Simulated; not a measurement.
# LiNd: one candidate of a structure search, part 3 of 3

Where does this trial cell of LiNd go when cell and atoms are let free?

DFT PBE, scalar-relativistic, plane waves, PAW; 4f electrons in the core of a trivalent norm-conserving potential. The steps go on from the part before.

## Step 4: Final relaxation

The end of the coarse run is made exact in the group found at a tolerance of 0.06 Å and reduced to its primitive cell.

Input file input.yaml:

```yaml
crystal:
  lattice:
    - [0.0, 3.3330184586, 3.3330184586]
    - [3.3330184586, 0.0, 3.3330184586]
    - [3.3330184586, 3.3330184586, 0.0]
  atoms:
    - { symbol: Li, position: [0.25, 0.25, 0.25] }
    - { symbol: Nd, position: [0.0, 0.0, 0.0] }
basis:
  ecutwfc: 660
kpoints:
  mp_grid: { grid: [14, 14, 14] }
hamiltonian:
  xc: pbe
  pseudopotentials:
    kind: paw
    paw: { Nd: "pseudopotentials/pbe/nc/lanthanide_3plus/Nd.nc.paw" }
scf:
  occupations: { method: gaussian, width: 0.1 }
output:
  forces: true
  stress: true
  eigenvalues: true
relax:
  adjacent_minimum: "off"
  f_tol: 0.01
  max_steps: 80
  cell: { stress_tol: 0.05 }
```

Command:

```console
> dft run input.yaml --threads 1 --pin off --max-ram 2560MiB --backend cpu --events-out ev --progress --plain --runs-dir out
```

Standard output:

```text
Warning: RAYON_NUM_THREADS=1 ignored (pool sized by the plan → 1); use --threads N
Nd: read from a norm-conserving record beside PAW files; such a site has no one-centre terms, and under a hybrid no exact exchange with its core (scaled_semilocal), whatever hamiltonian.pseudopotentials.frozen_core_exchange says
Engine: dft, aarch64-unknown-linux-gnu
Pseudopotentials: kind: paw
Pseudopotential: Li, paw, valence charge 3, recommended cutoff 420 eV (normal), Li.paw
Pseudopotential: Nd, nc, valence charge 11, recommended cutoff 653.07327 eV (normal), <dir>
Functional definition: PBE
  parameter kappa = 0.804
  parameter beta = 0.06672455060314922
  exchange = pbe_x(kappa = kappa, mu = beta*pi^2/3)
  correlation = pbe_c(beta = beta)
Crystal: 2 atoms, lattice volume = 74.053 Å³
Basis set: ecut = 660 eV, 2741 PW (Γ), exchange–correlation on 80×80×80 points (8 copies of the dense FFT grid, shifted against one another)
Bands: 11, of which v1, the nominal top of the filled ones, is band 7 counted from 1 (6 counted from 0)
Symmetry: 24 space group operations
Space group: F-43m (ITA 216), of the structure as read, at distance tolerance 4.2e-5 Å
k-points: 104 of 2744 (time reversal used)
Non-local potential: Li, projectors of the file, l = 0: 3, l = 1: 2, l = 2: 1
Non-local potential: Nd, projectors of the file, l = 0: 2, l = 1: 2, l = 2: 2, l = 3: 1
PAW form: soft (Blöchl's): semilocal exchange-correlation on the pseudo side does not see the compensation charge
PAW one-centre angular grid: Li, 110 points (default); XC on 64 Gauss nodes
Initial density: superposition of atomic densities (chi_scale 0.1, normalization cell, long waves kept (reshape's long-wave potential 0.00 eV rms))
Initial wavefunctions: pseudopotential atomic-orbital guess
Functional: x = pbe(κ = 0.804, μ = 0.2195149727645171), c = pbe(β = 0.06672455060314922)
SCF iter   1: F=—  HF=-1242.412402 eV  |F-HF|=—  |Δ(HF+E_count)|=         —  Δρ=1.14e-2  dr2=2.26e-1  ethr=3.10e-3  ⟨swp⟩=4.5  Hψ=6008  notcnv=0
preconditioner: auto → Kerker (q_TF=auto, 2.067 Å⁻¹)  [metal: Δε(μ)=0.018 eV  Ē_g=2.215 eV  σ=0.100 eV  W_gap=0.10  n_scr=14 (ndim 8)  ℏωp=8.6 eV  f_vac=0.000  D(μ)=2.79/eV (n_scr^D=14)]
SCF iter   2: F=—  HF=-1242.362681 eV  |F-HF|=—  |Δ(HF+E_count)|=   4.97e-2  Δρ=7.30e-3  dr2=9.76e-2  ethr=1.61e-3  ⟨swp⟩=1.1  Hψ=1985  notcnv=0
SCF iter   3: F=—  HF=-1242.339510 eV  |F-HF|=—  |Δ(HF+E_count)|=   2.32e-2  Δρ=1.15e-3  dr2=1.79e-3  ethr=6.97e-4  ⟨swp⟩=2.5  Hψ=1837  notcnv=0
SCF iter   4: F=—  HF=-1242.339224 eV  |F-HF|=—  |Δ(HF+E_count)|=   2.86e-4  Δρ=3.46e-4  dr2=1.21e-4  ethr=1.28e-5  ⟨swp⟩=2.7  Hψ=2114  notcnv=0
SCF iter   5: F=—  HF=-1242.339224 eV  |F-HF|=—  |Δ(HF+E_count)|=   3.16e-7  Δρ=9.07e-5  dr2=9.02e-6  ethr=8.68e-7  ⟨swp⟩=2.4  Hψ=1735  notcnv=0
SCF iter   6: F=—  HF=-1242.339227 eV  |F-HF|=—  |Δ(HF+E_count)|=   2.93e-6  Δρ=2.56e-5  dr2=1.19e-6  ethr=6.44e-8  ⟨swp⟩=1.4  Hψ=1326  notcnv=0
SCF iter   7: F=-1242.339227 eV  HF=-1242.339227 eV  |F-HF|=1.65e-8  |Δ(HF+E_count)|=   1.87e-8  Δρ=6.87e-6  dr2=6.38e-8  ethr=7.14e-10  ⟨swp⟩=3.8  Hψ=4612  notcnv=0
SCF 1 converged in 7 iterations: F = -1242.339227 eV  dr2 = 6.38e-8
relax step   1: F+E_penalty+E_count = -1242.33922732 eV  Δ(F+E_penalty+E_count) = +0.000e0 eV  max|allowed force component| = 5.551e-17 eV/Å  Δτ_max = 0.0000 Å  P = +0.310 GPa  Ω = 74.053 Å³  (7 SCF iters, dr2 threshold 1.00e-7 eV, accepted)
Crystal: 2 atoms, lattice volume = 75.357 Å³
Basis set: ecut = 660 eV, 2891 PW (Γ), exchange–correlation on 80×80×80 points (8 copies of the dense FFT grid, shifted against one another)
Initial density: handed on by an earlier stage of this run
Initial wavefunctions: those handed on with the density
iter 1 solved again at ethr=2.61e-7 eV; its pass at ethr=3.10e-3 eV (dr2=3.65e-5 eV) is discarded
SCF iter   1: F=—  HF=-1242.340826 eV  |F-HF|=—  |Δ(HF+E_count)|=         —  Δρ=2.17e-4  dr2=3.28e-5  ethr=2.61e-7  ⟨swp⟩=3.3  Hψ=8945  notcnv=0
preconditioner: auto → Kerker (q_TF=auto, 2.061 Å⁻¹)  [metal: Δε(μ)=0.019 eV  Ē_g=2.096 eV  σ=0.100 eV  W_gap=0.11  n_scr=14 (ndim 8)  ℏωp=8.6 eV  f_vac=0.000  D(μ)=3.06/eV (n_scr^D=26)]
SCF iter   2: F=—  HF=-1242.340821 eV  |F-HF|=—  |Δ(HF+E_count)|=   5.11e-6  Δρ=1.30e-4  dr2=1.47e-5  ethr=2.34e-7  ⟨swp⟩=1.0  Hψ=1144  notcnv=0
SCF iter   3: F=—  HF=-1242.340818 eV  |F-HF|=—  |Δ(HF+E_count)|=   3.01e-6  Δρ=1.75e-5  dr2=3.28e-7  ethr=1.05e-7  ⟨swp⟩=2.1  Hψ=1416  notcnv=0
SCF iter   4: F=-1242.340818 eV  HF=-1242.340818 eV  |F-HF|=1.78e-10  |Δ(HF+E_count)|=   2.62e-8  Δρ=3.96e-6  dr2=2.54e-8  ethr=1.43e-9  ⟨swp⟩=5.9  Hψ=5494  notcnv=0
SCF 2 converged in 4 iterations: F = -1242.340818 eV  dr2 = 2.54e-8
relax step   2: F+E_penalty+E_count = -1242.34081768 eV  Δ(F+E_penalty+E_count) = -1.590e-3 eV  max|allowed force component| = 5.840e-17 eV/Å  Δτ_max = 0.0000 Å  P = +0.088 GPa  Ω = 75.357 Å³  energy of the carried Pulay correction = -2.031e-5 eV  (4 SCF iters, dr2 threshold 2.00e-7 eV, accepted)
Crystal: 2 atoms, lattice volume = 75.883 Å³
iter 1 solved again at ethr=5.38e-7 eV; its pass at ethr=3.10e-3 eV (dr2=7.54e-5 eV) is discarded
SCF iter   1: F=—  HF=-1242.340956 eV  |F-HF|=—  |Δ(HF+E_count)|=         —  Δρ=8.38e-5  dr2=4.83e-6  ethr=5.38e-7  ⟨swp⟩=3.9  Hψ=8178  notcnv=0
preconditioner: auto → Kerker (q_TF=auto, 2.059 Å⁻¹)  [metal: Δε(μ)=0.017 eV  Ē_g=2.085 eV  σ=0.100 eV  W_gap=0.09  n_scr=14 (ndim 8)  ℏωp=8.5 eV  f_vac=0.000  D(μ)=3.08/eV (n_scr^D=26)]
SCF iter   2: F=—  HF=-1242.340956 eV  |F-HF|=—  |Δ(HF+E_count)|=   2.68e-7  Δρ=5.01e-5  dr2=2.16e-6  ethr=3.45e-8  ⟨swp⟩=1.0  Hψ=1146  notcnv=0
SCF iter   3: F=—  HF=-1242.340955 eV  |F-HF|=—  |Δ(HF+E_count)|=   3.79e-7  Δρ=7.05e-6  dr2=6.65e-8  ethr=1.54e-8  ⟨swp⟩=2.5  Hψ=1738  notcnv=0
SCF iter   4: F=-1242.340955 eV  HF=-1242.340955 eV  |F-HF|=6.80e-10  |Δ(HF+E_count)|=   3.43e-9  Δρ=2.23e-6  dr2=7.84e-9  ethr=1.37e-10  ⟨swp⟩=5.5  Hψ=4666  notcnv=0
SCF 3 converged in 4 iterations: F = -1242.340955 eV  dr2 = 7.84e-9
relax step   3: F+E_penalty+E_count = -1242.34095526 eV  Δ(F+E_penalty+E_count) = -1.376e-4 eV  max|allowed force component| = 4.915e-17 eV/Å  Δτ_max = 0.0000 Å  P = +0.001 GPa  Ω = 75.883 Å³  energy of the carried Pulay correction = -2.839e-5 eV  (4 SCF iters, dr2 threshold 1.92e-8 eV, accepted)
Initial wavefunctions: pseudopotential atomic-orbital guess (no wavefunctions were taken with the density)
iter 1 solved again at ethr=5.35e-8 eV; its pass at ethr=3.10e-3 eV (dr2=7.50e-6 eV) is discarded
SCF iter   1: F=—  HF=-1242.340972 eV  |F-HF|=—  |Δ(HF+E_count)|=         —  Δρ=2.64e-5  dr2=1.48e-8  ethr=5.35e-8  ⟨swp⟩=4.0  Hψ=10116  notcnv=0
SCF iter   2: F=—  HF=-1242.340979 eV  |F-HF|=—  |Δ(HF+E_count)|=   6.69e-6  Δρ=1.33e-5  dr2=6.50e-9  ethr=1.06e-10  ⟨swp⟩=2.1  Hψ=1883  notcnv=0
SCF iter   3: F=—  HF=-1242.340981 eV  |F-HF|=—  |Δ(HF+E_count)|=   2.17e-6  Δρ=1.36e-6  dr2=7.52e-10  ethr=4.65e-11  ⟨swp⟩=2.0  Hψ=1875  notcnv=0
SCF iter   4: F=—  HF=-1242.340981 eV  |F-HF|=—  |Δ(HF+E_count)|=   1.81e-8  Δρ=2.90e-7  dr2=9.45e-11  ethr=5.37e-12  ⟨swp⟩=2.0  Hψ=1701  notcnv=0
SCF iter   5: F=-1242.340981 eV  HF=-1242.340981 eV  |F-HF|=9.09e-13  |Δ(HF+E_count)|=  3.25e-10  Δρ=9.99e-8  dr2=6.96e-12  ethr=1.00e-12  ⟨swp⟩=6.0  Hψ=4817  notcnv=0
SCF 4 converged in 5 iterations: F = -1242.340981 eV  dr2 = 6.96e-12
relax step   4: F+E_penalty+E_count = -1242.34098095 eV  Δ(F+E_penalty+E_count) = -2.569e-5 eV  max|allowed force component| = 4.337e-17 eV/Å  Δτ_max = 0.0000 Å  P = +0.001 GPa  Ω = 75.883 Å³  stress off target by 1.03e-3 GPa  SCF on the basis re-selected at this cell (its energy is not comparable with the rows above)  (5 SCF iters)
basis re-selected at this cell: Δ(F+E_penalty+E_count) = -2.569e-5 eV, ΔP = -0.000 GPa vs the last step (what re-selecting the basis moved, of the pressure what is left beyond the Pulay correction that the steps carried, after the strain that the cell walked since its last selection, with what the two solves' SCF thresholds leave and, on support functions, any second-order correction that the steps lacked; it is no measure of the basis error at this ecutwfc). This SCF's stress stands 1.03e-3 GPa from its target on what of the cell is left free (relax.cell.stress_tol is 5.00e-2 GPa) and its largest allowed force component is 4.34e-17 eV/Å (relax.f_tol is 1.00e-2 eV/Å): within both
SCF converged after 5 iterations
Free energy (F): -1242.340981 eV
Harris-Foulkes:  -1242.340981 eV  (|F-HF|=9.09e-13)
Internal energy: -1242.325561 eV  (E = F + TS)
E sigma→0 (E₀):  -1242.333271 eV
Entropy (-TS):   -0.015420 eV (-7.710 meV/atom)
Fermi energy:    4.492547 eV
--- Per-component energies (eV) ---
  E_band       = -232.217590
  E_kinetic    = 258.582788
  E_local      = -775.630302  (includes V_loc(G=0)·N_el)
  E_nonlocal   = 19.109862
  E_hartree    = 233.506762
  E_xc         = -261.586800
  E_vxc        = -188.799755  (∫ρ·V_xc dr)
  E_paw        = -21.061165  (= ΣΔE_a)
  E_vpaw       = -12.493679  (= ΣTr[D̂ρ^β])
  E_aug_tail   = -0.000051  (compensation charges beyond the density's cutoff)
  E_ewald      = -695.246656
  E_smearing   = -0.015420  (= −TS)
  E_closure    = 0.000000  (closes the sum)
  Σ components = -1242.340981   (vs F -1242.340981, Δ=0.00e0)
--- Forces (eV/Å), atoms counted from 1 ---
  atom   1  Li     0.00000000     0.00000000     0.00000000
  atom   2  Nd    -0.00000000     0.00000000    -0.00000000
  max |Σ_I F_I| component: 4.28e-17 eV/Å
--- Stress (GPa, compression-positive) ---
        0.001034       0.000000       0.000000
       -0.000000       0.001034       0.000000
       -0.000000      -0.000000       0.001034
  P = ⅓ Tr σ = 0.0010 GPa (0.010 kbar)
--- Band table (eV; the first three rows and the last of 104) ---
  k-point 0: bands = ["-42.0958", "-34.5413", "-15.5446", "-15.5446", "-15.5446", "1.3107", "4.6189", "4.6189", "4.6189", "6.2027", "6.2027"]
  k-point 1: bands = ["-42.0958", "-34.5412", "-15.5481", "-15.5452", "-15.5452", "1.3703", "4.5993", "4.6482", "4.6482", "6.1773", "6.1773"]
  k-point 2: bands = ["-42.0957", "-34.5409", "-15.5578", "-15.5469", "-15.5469", "1.5455", "4.5460", "4.7240", "4.7240", "6.1267", "6.1267"]
  k-point 103: bands = ["-42.0954", "-34.5384", "-15.5956", "-15.5872", "-15.5747", "3.8126", "4.3369", "4.7752", "4.9750", "6.7160", "6.7493"]
--- Relaxed structure (3 steps of the walk, 3 accepted, 1 SCFs on fresh bases) ---
  F+E_penalty+E_count = -1242.34098095 eV   max|allowed force component| = 4.337e-17 eV/Å   (the final SCF, on the basis selected at the relaxed cell)
  cell:  # Å, volume = 75.8826 Å³
    - [-4.0253439059875155e-33, 3.360243303595928, 3.360243303595928]
    - [3.360243303595928, -1.6305190505265886e-33, 3.360243303595928]
    - [3.360243303595928, 3.360243303595928, -3.71962158401378e-33]
  atoms:
    - { symbol: Li, position: [0.25, 0.25, 0.25] }
    - { symbol: Nd, position: [1.7527618195155398e-33, -2.0609397218479428e-33, -2.5617288131380967e-33] }
```

Run time: 69 s. Hardware: 1 thread of Arm Neoverse V1, shared host; peak memory 0.51 GiB.

Relaxation path:

| step | E - E(step 1) (eV/cell) | largest force component (eV/Å) | pressure (GPa) | volume (Å³) |
| --- | --- | --- | --- | --- |
| 1 | 0.0000 | 0.0000 | 0.31 | 74.05 |
| 2 | -0.0016 | 0.0000 | 0.09 | 75.36 |
| 3 | -0.0017 | 0.0000 | 0.00 | 75.88 |
| 4 | -0.0018 | 0.0000 | 0.00 | 75.88 |

Step 1 is the start. Step 4 repeats the geometry before it on a plane-wave basis chosen anew for that cell, so its energy need not be comparable with the rows above.

Lengths and angles in the start's conventional setting:

|  | before | after | change |
| --- | --- | --- | --- |
| a (Å) | 6.666 | 6.720 | +0.8 % |
| b (Å) | 6.666 | 6.720 | +0.8 % |
| c (Å) | 6.666 | 6.720 | +0.8 % |
| volume (Å³/atom) | 37.03 | 37.94 | +2.5 % |
| shortest distance (Å) | 2.886 | 2.910 | +0.8 % |
| space group (0.01 Å) | F-43m | F-43m | same |

Forces and stress were held to the start's 24 operations: a distortion of lower symmetry was not tested.

## Step 5: Changed: lower_state_search off

Input file input.yaml:

```yaml
crystal:
  lattice:
    - [0.0, 3.3602433036, 3.3602433036]
    - [3.3602433036, 0.0, 3.3602433036]
    - [3.3602433036, 3.3602433036, 0.0]
  atoms:
    - { symbol: Li, position: [0.25, 0.25, 0.25] }
    - { symbol: Nd, position: [0.0, 0.0, 0.0] }
basis:
  ecutwfc: 660
kpoints:
  mp_grid: { grid: [14, 14, 14] }
hamiltonian:
  xc: pbe
  pseudopotentials:
    kind: paw
    paw: { Nd: "pseudopotentials/pbe/nc/lanthanide_3plus/Nd.nc.paw" }
scf:
  occupations: { method: gaussian, width: 0.1 }
  lower_state_search: "off"
output:
  forces: true
  eigenvalues: true
  stress: true
```

Command:

```console
> dft run input.yaml --threads 1 --pin off --max-ram 2560MiB --backend cpu --events-out ev --progress --plain --runs-dir out
```

Standard output, shortened:

```text
Warning: RAYON_NUM_THREADS=1 ignored (pool sized by the plan → 1); use --threads N
Nd: read from a norm-conserving record beside PAW files; such a site has no one-centre terms, and under a hybrid no exact exchange with its core (scaled_semilocal), whatever hamiltonian.pseudopotentials.frozen_core_exchange says
[...]
[... 2 set-up lines as earlier in the session ...]
[...]
  atom   1  Li     0.00000000     0.00000000     0.00000000
  atom   2  Nd    -0.00000000     0.00000000    -0.00000000
[...]
--- Stress (GPa, compression-positive) ---
        0.001000      -0.000000       0.000000
        0.000000       0.001000      -0.000000
        0.000000      -0.000000       0.001000
  P = ⅓ Tr σ = 0.0010 GPa (0.010 kbar)
--- Band table (eV; the first three rows and the last of 104) ---
  k-point 0: bands = ["-42.0952", "-34.5410", "-15.5444", "-15.5444", "-15.5444", "1.3107", "4.6190", "4.6190", "4.6190", "6.2028", "6.2028"]
[...]
```

Run time: 14 s. Hardware: 1 thread of Arm Neoverse V1, shared host; peak memory 0.48 GiB.

| run | ending | energy change | pressure (GPa) | gap (eV) | force (eV/Å) | cycles | time |
| --- | --- | --- | --- | --- | --- | --- | --- |
| step 4 | converged | 0 | 0.0 | 0.00 | 0.00 | - | 69 s |
| variant | converged | 0.0 meV/atom | 0.0 | 0.00 | 0.00 | 7 | 14 s |

The changed input (search for lower states) leaves the energy the same to the digits printed.

## Step 6: Outcome

The summary covers parts 1 to 3. Changes of volume or cell count from the first structure of part 1.

```
                              quantity                                                                      value
symmetry at the end (tolerance 0.05 Å)                                                space group F-43m (No. 216)
                     conventional cell  a = 6.720 Å, b = 6.720 Å, c = 6.720 Å, α = 90.00°, β = 90.00°, γ = 90.00°
                                volume                                                              37.94 Å³/atom
              energy over the elements                                                              +1.17 eV/atom
                       gap on the mesh                                                               none (metal)
```

**Reading.** The space group F-43m (No. 216) is kept, and the volume per atom grows by 78.1 % from the first guess. With a positive formation energy it can't be a ground state. No finished test with a distortion of lower symmetry is shown, so the end may be a saddle point. The runs treat Nd without spin-orbit coupling. The lanthanide's 4f electrons sit in the core of its potential, so it is trivalent by construction and shows no f bands or moments.

